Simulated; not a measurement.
# TiO2 (Rutile): field gradients as cell or settings change

Aim: follow the field gradients at the nuclei of TiO2 (Rutile) through further changes. The cell is a COD entry. Planned: ions relaxed at fixed cell; a check of xc_grid with shift with hubbard; functional r2SCAN at the relaxed positions; z stretched by -3 %, ions relaxed.

Method: DFT, PBE, plane-wave PAW, default files, scalar-relativistic, frozen cores, as far as a step names no other.

1 further run of the same task is left out (it didn't finish).

## (1) The system as given

The structure is tetragonal, space group P4_2/mnm (No. 136). Conventional cell: a = 4.594 Å, b = 4.594 Å, c = 2.959 Å, α = 90.00°, β = 90.00°, γ = 90.00°. Ti (site symmetry mmm) is surrounded by 6 O at 1.94 to 1.99 Å. O (site symmetry m2m) is surrounded by 3 Ti at 1.94 to 1.99 Å.

As a file:

```cif
data_structure
_symmetry_space_group_name_H-M 'P 1'
_symmetry_Int_Tables_number 1
_cell_length_a 4.5940
_cell_length_b 4.5940
_cell_length_c 2.9590
_cell_angle_alpha 90.000
_cell_angle_beta 90.000
_cell_angle_gamma 90.000
_cell_volume 62.45
loop_
_atom_site_label
_atom_site_type_symbol
_atom_site_fract_x
_atom_site_fract_y
_atom_site_fract_z
_atom_site_occupancy
Ti1 Ti 0.00000 0.00000 0.00000 1
Ti2 Ti 0.50000 0.50000 0.50000 1
O1 O 0.30600 0.30600 0.00000 1
O2 O 0.19400 0.80600 0.50000 1
O3 O 0.69400 0.69400 0.00000 1
O4 O 0.80600 0.19400 0.50000 1
```

The earlier run gave: gap on the mesh 1.93 eV, largest force 0.233 eV/Å, pressure 5.4 GPa.

Like atoms gathered into sites:

| site | atoms | first shell | V_zz (10²¹ V/m²) | η | C_Q (MHz) |
| --- | --- | --- | --- | --- | --- |
| Ti | 1, 2 | 6 O at 1.94–1.99 Å | -2.80 | 0.49 | -16.7 (⁴⁹Ti) |
| O | 3, 4, 5, 6 | 3 Ti at 1.94–1.99 Å | 2.41 | 0.89 | -1.49 (¹⁷O) |

Conventions: |V_zz| ≥ |V_yy| ≥ |V_xx|, η = (V_xx − V_yy)/V_zz, C_Q = eQV_zz/h. Nuclear quadrupole moments: year-2017 set (Pyykkö).

## (2) Ions relaxed at fixed cell

The input, input.yaml:

```yaml
crystal:
  lattice:
    - [4.594, 0.0, 0.0]
    - [0.0, 4.594, 0.0]
    - [0.0, 0.0, 2.959]
  atoms:
    - { symbol: Ti, position: [0.0, 0.0, 0.0] }
    - { symbol: Ti, position: [0.5, 0.5, 0.5] }
    - { symbol: O, position: [0.306, 0.306, 0.0] }
    - { symbol: O, position: [0.194, 0.806, 0.5] }
    - { symbol: O, position: [0.694, 0.694, 0.0] }
    - { symbol: O, position: [0.806, 0.194, 0.5] }
kpoints:
  mp_grid: { grid: [7, 7, 10] }
scf:
  occupations: { method: fermi_dirac, width: 0.02 }
hamiltonian:
  xc: pbe
  pseudopotentials: { kind: paw, frozen_core: stored }
output:
  forces: true
  stress: true
  populations: true
  efg: { quadrupole_moments_barn: { Ti: 0.247, O: -0.02558 } }
relax:
  f_tol: 0.02
  max_steps: 60
```

Launch:

```console
$ dft run input.yaml --threads 1 --pin off --max-ram 3072MiB --backend cpu --events-out ev --progress --plain --runs-dir out
```

Log:

```text
Warning: output.stress: scf.convergence.dr2_threshold = 1e-7 eV (the SCF's general default) is looser than the 6e-10 eV advised for a printed stress (1e-10 eV for each atom of the cell: 6). What an SCF threshold leaves in a stress goes as its square root, and in the free energy as the threshold itself, and one threshold admits the most on a small cell: of the crystals measured, under no hybrid functional and no lock of the moments, on runs that ended without the residual-converged pass, on stresses that held no estimate of that error, the worst erred by over 100 MPa in a component at 1e-7 eV an atom and by under 5 at 1e-10. Every solve of this run answers to scf.convergence.dr2_threshold, and the tensor of one is reported: a single SCF on the reported geometry and on this run's grids (its basis.xc_grid and basis.ecutrho_ratio typed), with scf.convergence.dr2_threshold at 6e-10 eV or tighter, prints it and tightens no other solve. Else set scf.convergence.dr2_threshold to 6e-10 eV or tighter. The threshold is an SCF's pass mark: one that does not reach it within its budget of iterations ends unconverged, or closes short of it on a stop that the run arms, and scf.convergence.dr2_threshold's page says what that costs each kind of run
Warning: RAYON_NUM_THREADS=1 ignored (pool sized by the plan → 1); use --threads N
Engine: dft, x86_64-unknown-linux-gnu
Pseudopotentials: kind: paw
Pseudopotential: Ti, paw, valence charge 12, recommended cutoff 420 eV (normal), Ti.paw
Pseudopotential: O, paw, valence charge 6, recommended cutoff 420 eV (normal), O.paw
Functional definition: PBE
  parameter kappa = 0.804
  parameter beta = 0.06672455060314922
  exchange = pbe_x(kappa = kappa, mu = beta*pi^2/3)
  correlation = pbe_c(beta = beta)
Crystal: 6 atoms, lattice volume = 62.449 Å³
Basis set: ecut = 420 eV, 1217 PW (Γ), exchange–correlation on 64×64×40 points (8 copies of the dense FFT grid, shifted against one another)
Bands: 30, of which v1, the nominal top of the filled ones, is band 24 counted from 1 (23 counted from 0)
Symmetry: 16 space group operations
Space group: P42/mnm (ITA 136), of the structure as read, at distance tolerance 4.0e-5 Å
k-points: 60 of 490
Non-local potential: Ti, projectors of the file, l = 0: 3, l = 1: 2, l = 2: 3, l = 3: 1
Non-local potential: O, projectors of the file, l = 0: 2, l = 1: 2, l = 2: 1
PAW form: soft (Blöchl's): semilocal exchange-correlation on the pseudo side does not see the compensation charge
PAW one-centre angular grid: Ti, 590 points (default); XC on 64 Gauss nodes
PAW one-centre angular grid: O, 110 points (default); XC on 64 Gauss nodes
Initial density: superposition of atomic densities (neutral atoms: chi_scale 0, normalization atom), corrected by the library's trained network
Initial wavefunctions: pseudopotential atomic-orbital guess
Functional: x = pbe(κ = 0.804, μ = 0.2195149727645171), c = pbe(β = 0.06672455060314922)
SCF iter   1: F=—  HF=-7277.276395 eV  |F-HF|=—  |Δ(HF+E_count)|=         —  Δρ=2.20e-3  dr2=1.82e-3  ethr=1.77e-3  ⟨swp⟩=5.8  Hψ=7370  notcnv=0
preconditioner: auto → Resta (q_TF=auto, 2.611 Å⁻¹)  ε∞=8.9  [insulator: Δε(μ)=1.914 eV  Ē_g=9.432 eV  σ=0.020 eV  W_gap=1.00  n_scr=18 (ndim 8)  ℏωp=26.6 eV  f_vac=0.019  D(μ)=0.00/eV (n_scr^D=0)  ε∞_Penn≈8.9]
SCF iter   2: F=—  HF=-7277.277046 eV  |F-HF|=—  |Δ(HF+E_count)|=   6.51e-4  Δρ=1.31e-3  dr2=5.57e-4  ethr=3.80e-6  ⟨swp⟩=2.6  Hψ=3571  notcnv=0  defer=78
SCF iter   3: F=—  HF=-7277.277297 eV  |F-HF|=—  |Δ(HF+E_count)|=   2.51e-4  Δρ=6.49e-4  dr2=1.52e-4  ethr=1.16e-6  ⟨swp⟩=2.0  Hψ=2712  notcnv=0  defer=78
SCF iter   4: F=—  HF=-7277.277446 eV  |F-HF|=—  |Δ(HF+E_count)|=   1.49e-4  Δρ=1.76e-4  dr2=1.66e-5  ethr=3.17e-7  ⟨swp⟩=2.3  Hψ=2725  notcnv=0  defer=78
iter 5 did not close the SCF: its close was put off for the readings that it lacked (scf_convergence_deferred on its scf_iter line)
SCF iter   5: F=-7277.277459 eV  HF=-7277.277459 eV  |F-HF|=1.75e-7  |Δ(HF+E_count)|=   1.27e-5  Δρ=3.54e-5  dr2=8.78e-7  ethr=3.45e-8  ⟨swp⟩=2.0  Hψ=2459  notcnv=0  defer=78
SCF iter   6: F=-7277.277459 eV  HF=-7277.277459 eV  |F-HF|=5.86e-8  |Δ(HF+E_count)|=   3.10e-7  Δρ=9.94e-6  dr2=7.67e-8  ethr=1.83e-9  ⟨swp⟩=2.0  Hψ=5426  notcnv=0
SCF 1 converged in 6 iterations: F = -7277.277459 eV  dr2 = 7.67e-8
relax step   1: F+E_penalty+E_count = -7277.27745913 eV  Δ(F+E_penalty+E_count) = +0.000e0 eV  max|allowed force component| = 1.649e-1 eV/Å  Δτ_max = 0.0000 Å  (6 SCF iters, dr2 threshold 1.00e-5 eV, accepted)
Initial density: handed on by an earlier stage of this run
Initial wavefunctions: those handed on with the density
iter 1 solved again at ethr=6.28e-7 eV; its pass at ethr=3.10e-3 eV (dr2=3.01e-4 eV) is discarded
SCF iter   1: F=—  HF=-7277.281100 eV  |F-HF|=—  |Δ(HF+E_count)|=         —  Δρ=7.19e-4  dr2=3.05e-4  ethr=6.28e-7  ⟨swp⟩=1.7  Hψ=5185  notcnv=0  defer=84
preconditioner: auto → Resta (q_TF=auto, 2.611 Å⁻¹)  ε∞=8.9  [insulator: Δε(μ)=1.910 eV  Ē_g=9.440 eV  σ=0.020 eV  W_gap=1.00  n_scr=18 (ndim 8)  ℏωp=26.6 eV  f_vac=0.018  D(μ)=0.00/eV (n_scr^D=0)  ε∞_Penn≈8.9]
SCF iter   2: F=—  HF=-7277.280996 eV  |F-HF|=—  |Δ(HF+E_count)|=   1.04e-4  Δρ=4.11e-4  dr2=1.06e-4  ethr=6.28e-7  ⟨swp⟩=1.0  Hψ=1716  notcnv=0  defer=84
SCF iter   3: F=—  HF=-7277.280966 eV  |F-HF|=—  |Δ(HF+E_count)|=   3.00e-5  Δρ=2.35e-4  dr2=3.35e-5  ethr=2.20e-7  ⟨swp⟩=2.0  Hψ=2675  notcnv=0  defer=84
SCF iter   4: F=-7277.280960 eV  HF=-7277.280960 eV  |F-HF|=7.97e-8  |Δ(HF+E_count)|=   5.69e-6  Δρ=5.84e-5  dr2=1.26e-6  ethr=3.54e-9  ⟨swp⟩=3.0  Hψ=6690  notcnv=0
SCF 2 converged in 4 iterations: F = -7277.280960 eV  dr2 = 1.26e-6
relax step   2: F+E_penalty+E_count = -7277.28095997 eV  Δ(F+E_penalty+E_count) = -3.501e-3 eV  max|allowed force component| = 9.432e-2 eV/Å  Δτ_max = 0.0048 Å  (4 SCF iters, dr2 threshold 1.70e-6 eV, accepted)
SCF iter   1: F=—  HF=-7277.282876 eV  |F-HF|=—  |Δ(HF+E_count)|=         —  Δρ=9.55e-4  dr2=5.61e-4  ethr=1.14e-5  ⟨swp⟩=2.1  Hψ=3882  notcnv=0  defer=84
preconditioner: auto → Resta (q_TF=auto, 2.611 Å⁻¹)  ε∞=8.9  [insulator: Δε(μ)=1.873 eV  Ē_g=9.430 eV  σ=0.020 eV  W_gap=1.00  n_scr=18 (ndim 8)  ℏωp=26.6 eV  f_vac=0.018  D(μ)=0.00/eV (n_scr^D=0)  ε∞_Penn≈8.9]
SCF iter   2: F=—  HF=-7277.282746 eV  |F-HF|=—  |Δ(HF+E_count)|=   1.30e-4  Δρ=5.55e-4  dr2=2.04e-4  ethr=1.17e-6  ⟨swp⟩=1.0  Hψ=2280  notcnv=0  defer=84
SCF iter   3: F=—  HF=-7277.282688 eV  |F-HF|=—  |Δ(HF+E_count)|=   5.72e-5  Δρ=2.11e-4  dr2=2.62e-5  ethr=4.25e-7  ⟨swp⟩=2.0  Hψ=2676  notcnv=0  defer=84
SCF iter   4: F=—  HF=-7277.282685 eV  |F-HF|=—  |Δ(HF+E_count)|=   3.61e-6  Δρ=8.49e-5  dr2=3.45e-6  ethr=5.45e-8  ⟨swp⟩=2.0  Hψ=2407  notcnv=0  defer=84
SCF iter   5: F=-7277.282685 eV  HF=-7277.282685 eV  |F-HF|=6.96e-8  |Δ(HF+E_count)|=   1.35e-9  Δρ=2.07e-5  dr2=2.94e-7  ethr=1.16e-9  ⟨swp⟩=2.9  Hψ=6602  notcnv=0
SCF 3 converged in 5 iterations: F = -7277.282685 eV  dr2 = 2.94e-7
relax step   3: F+E_penalty+E_count = -7277.28268484 eV  Δ(F+E_penalty+E_count) = -1.725e-3 eV  max|allowed force component| = 1.493e-3 eV/Å  Δτ_max = 0.0064 Å  (5 SCF iters, dr2 threshold 5.56e-7 eV, accepted)
iter 1 solved again at ethr=6.08e-10 eV; its pass at ethr=3.10e-3 eV (dr2=2.92e-7 eV) is discarded
SCF iter   1: F=—  HF=-7277.282679 eV  |F-HF|=—  |Δ(HF+E_count)|=         —  Δρ=2.10e-5  dr2=2.91e-7  ethr=6.08e-10  ⟨swp⟩=1.0  Hψ=5040  notcnv=0  defer=84
preconditioner: auto → Resta (q_TF=auto, 2.611 Å⁻¹)  ε∞=8.9  [insulator: Δε(μ)=1.868 eV  Ē_g=9.429 eV  σ=0.020 eV  W_gap=1.00  n_scr=18 (ndim 8)  ℏωp=26.6 eV  f_vac=0.018  D(μ)=0.00/eV (n_scr^D=0)  ε∞_Penn≈8.9]
SCF iter   2: F=—  HF=-7277.282685 eV  |F-HF|=—  |Δ(HF+E_count)|=   6.10e-6  Δρ=1.37e-5  dr2=1.61e-7  ethr=6.07e-10  ⟨swp⟩=2.9  Hψ=3480  notcnv=0  defer=84
SCF iter   3: F=—  HF=-7277.282685 eV  |F-HF|=—  |Δ(HF+E_count)|=   6.96e-8  Δρ=1.49e-5  dr2=1.32e-7  ethr=2.08e-10  ⟨swp⟩=4.0  Hψ=5876  notcnv=0
SCF iter   4: F=-7277.282685 eV  HF=-7277.282685 eV  |F-HF|=4.26e-10  |Δ(HF+E_count)|=   1.09e-8  Δρ=2.53e-6  dr2=3.56e-9  ethr=2.08e-10  ⟨swp⟩=2.9  Hψ=6235  notcnv=0
SCF 4 converged in 4 iterations: F = -7277.282685 eV  dr2 = 3.56e-9
relax step   4: F+E_penalty+E_count = -7277.28268488 eV  Δ(F+E_penalty+E_count) = -3.606e-8 eV  max|allowed force component| = 1.411e-3 eV/Å  Δτ_max = 0.0000 Å  (4 SCF iters, accepted)
NSCF: frozen V_eff on 60 k-points
the band table was solved once a step of the walk had ended and its energy, with any forces and stress, was formed, with the checks that follow a solve (7762 applications of the Hamiltonian). They found nothing against the state; the energy, forces and stress were not computed again (output.eigenvalues in the input reference)
SCF converged after 4 iterations
Free energy (F): -7277.282685 eV
Harris-Foulkes:  -7277.282685 eV  (|F-HF|=4.26e-10)
Internal energy: -7277.282685 eV  (E = F + TS)
E sigma→0 (E₀):  -7277.282685 eV
Fermi energy:    10.073213 eV
--- Per-component energies (eV) ---
  E_band       = -391.150667
  E_kinetic    = 1247.189754
  E_local      = -3083.760575  (includes V_loc(G=0)·N_el)
  E_nonlocal   = 196.416211
  E_hartree    = 1174.411610
  E_xc         = -492.867352
  E_vxc        = -624.227363  (∫ρ·V_xc dr)
  E_paw        = -2721.938169  (= ΣΔE_a)
  E_vpaw       = -475.604344  (= ΣTr[D̂ρ^β])
  E_aug_tail   = 0.010093  (compensation charges beyond the density's cutoff)
  E_ewald      = -3596.744257
  E_smearing   = -0.000000  (= −TS)
  E_closure    = 0.000000  (closes the sum)
  Σ components = -7277.282685   (vs F -7277.282685, Δ=0.00e0)
--- Forces (eV/Å), atoms counted from 1 ---
  atom   1  Ti     0.00000000    -0.00000000     0.00000000
  atom   2  Ti    -0.00000000     0.00000000     0.00000000
  atom   3  O     -0.00141061    -0.00141061     0.00000000
  atom   4  O      0.00141061    -0.00141061     0.00000000
  atom   5  O      0.00141061     0.00141061     0.00000000
  atom   6  O     -0.00141061     0.00141061     0.00000000
  max |Σ_I F_I| component: 1.52e-18 eV/Å
--- Stress (GPa, compression-positive) ---
        5.161039       0.000000       0.000000
        0.000000       5.161039       0.000000
        0.000000       0.000000       4.173572
  P = ⅓ Tr σ = 4.8319 GPa (48.319 kbar)
--- PAW observables at the nuclei: V_zz in 10²¹ V/m², potentials from the cell's mean, atoms counted from 1 ---
  atom   1  Ti V_zz =    -2.145093   η = 0.1042   by run symmetry: allowed   C_q = -12.8114 MHz
            electrostatic potential = -2527.092745 V   contact ρ = none
  atom   2  Ti V_zz =    -2.145093   η = 0.1042   by run symmetry: allowed   C_q = -12.8114 MHz
            electrostatic potential = -2527.092745 V   contact ρ = none
  atom   3  O  V_zz =    +2.479566   η = 1.0000   by run symmetry: allowed   C_q = -1.5337 MHz
            electrostatic potential = -624.764007 V   contact ρ = none
  atom   4  O  V_zz =    +2.479566   η = 1.0000   by run symmetry: allowed   C_q = -1.5337 MHz
            electrostatic potential = -624.764007 V   contact ρ = none
  atom   5  O  V_zz =    +2.479566   η = 1.0000   by run symmetry: allowed   C_q = -1.5337 MHz
            electrostatic potential = -624.764007 V   contact ρ = none
  atom   6  O  V_zz =    +2.479566   η = 1.0000   by run symmetry: allowed   C_q = -1.5337 MHz
            electrostatic potential = -624.764007 V   contact ρ = none
--- Band table (eV; the first three rows and the last of 60) ---
  k-point 0: bands = ["-47.7314", "-47.7143", "-24.0509", "-24.0509", "-23.8852", "-23.8852", "-23.8456", "-23.8107", "-9.0718", "-7.9005", "-7.1637", "-7.1637", "3.3737", "3.7874", "4.2174", "5.3207", "5.3207", "6.5894", "6.5894", "7.1508", "8.4330", "8.6884", "8.6884", "9.1427", "11.0111", "11.3009", "11.5402", "11.6400", "11.6400", "13.5410"]
  k-point 1: bands = ["-47.7272", "-47.7109", "-24.0397", "-24.0397", "-23.8888", "-23.8833", "-23.8833", "-23.8563", "-8.9672", "-7.8411", "-7.2131", "-7.2131", "3.5193", "3.8971", "4.3324", "5.2002", "5.2002", "6.8024", "6.8024", "6.8469", "8.0115", "8.4854", "8.4854", "9.0935", "11.2645", "11.3988", "11.4750", "11.7708", "11.7708", "13.6373"]
  k-point 2: bands = ["-47.7159", "-47.7020", "-24.0095", "-24.0095", "-24.0004", "-23.9741", "-23.8788", "-23.8788", "-8.6814", "-7.6948", "-7.3421", "-7.3421", "3.9155", "4.1864", "4.6713", "5.0541", "5.0541", "6.1676", "7.1402", "7.1911", "7.1911", "7.9718", "7.9718", "8.8767", "11.3764", "11.5870", "11.7381", "12.0873", "12.0873", "13.4028"]
  k-point 59: bands = ["-47.6823", "-47.6823", "-24.2784", "-24.2767", "-23.9109", "-23.9087", "-23.8894", "-23.8891", "-7.8350", "-7.7650", "-7.5000", "-7.4269", "4.2517", "4.4414", "4.6027", "4.7429", "5.5394", "5.6930", "6.4059", "6.4394", "7.7891", "7.8340", "8.3926", "8.4522", "11.5372", "11.7640", "12.3244", "12.3550", "12.3683", "12.5683"]
--- Relaxed structure (4 steps of the walk, 4 accepted, 0 SCFs on fresh bases) ---
  F+E_penalty+E_count = -7277.28268488 eV   max|allowed force component| = 1.411e-3 eV/Å
  atoms:
    - { symbol: Ti, position: [4.7200791139987146e-20, -6.293438818664956e-20, 0.0] }
    - { symbol: Ti, position: [0.5, 0.5, 0.49999999999999994] }
    - { symbol: O, position: [0.3042802921274601, 0.3042802921274601, 0.0] }
    - { symbol: O, position: [0.1957197078725399, 0.8042802921274602, 0.49999999999999994] }
    - { symbol: O, position: [0.6957197078725397, 0.6957197078725397, 0.0] }
    - { symbol: O, position: [0.8042802921274602, 0.1957197078725399, 0.49999999999999994] }
--- Löwdin populations: 6 sites ---
  site symbol       q [e]
     0     Ti     10.6318
     1     Ti     10.6318
     2      O      6.6448
     3      O      6.6448
     4      O      6.6448
     5      O      6.6448
  spilling = 0.003276 (of n_electrons = 48.000000)
```

Wall time 68 s (1 thread of Intel Xeon at 2.50GHz (Skylake/Cascade Lake), shared host); peak memory 0.42 GiB.

Step by step:

```
step  energy change (eV)  largest force component (eV/Å)
   1              0.0000                           0.165
   2             -0.0035                           0.094
   3             -0.0052                           0.001
   4             -0.0052                           0.001
```

Atom 3 and its like (O) moved farthest, 0.011 Å; the mean move was 0.007 Å.

The run ends with gap on the mesh 1.87 eV, largest force 0.002 eV/Å, pressure 4.8 GPa.

Against step 1 (V_zz in 10²¹ V/m²):

```csv
site,atoms,"V_zz, step 1","V_zz, step 2","η, step 1","η, step 2"
Ti,"1, 2",-2.80,-2.15,0.49,0.10
O,"3, 4, 5, …",2.41,2.48,0.89,1.00
```

Like atoms gathered into sites:

| site | atoms | first shell | V_zz (10²¹ V/m²) | η | C_Q (MHz) |
| --- | --- | --- | --- | --- | --- |
| Ti | 1, 2 | 6 O at 1.95–1.98 Å | -2.15 | 0.10 | -12.8 (⁴⁹Ti) |
| O | 3, 4, 5, 6 | 3 Ti at 1.95–1.98 Å | 2.48 | 1.00 | -1.53 (¹⁷O) |

Direction of the V_zz axis (Cartesian unit vector):

```csv
site,atom,x,y,z
Ti,1,0.00,0.00,1.00
```

The sizes of the gradients above 0.15 moved by 23 % at Ti (-2.80 to -2.15). With rigid cores the core electrons don't respond to the crystal's field.

[end of part 1 of 3]
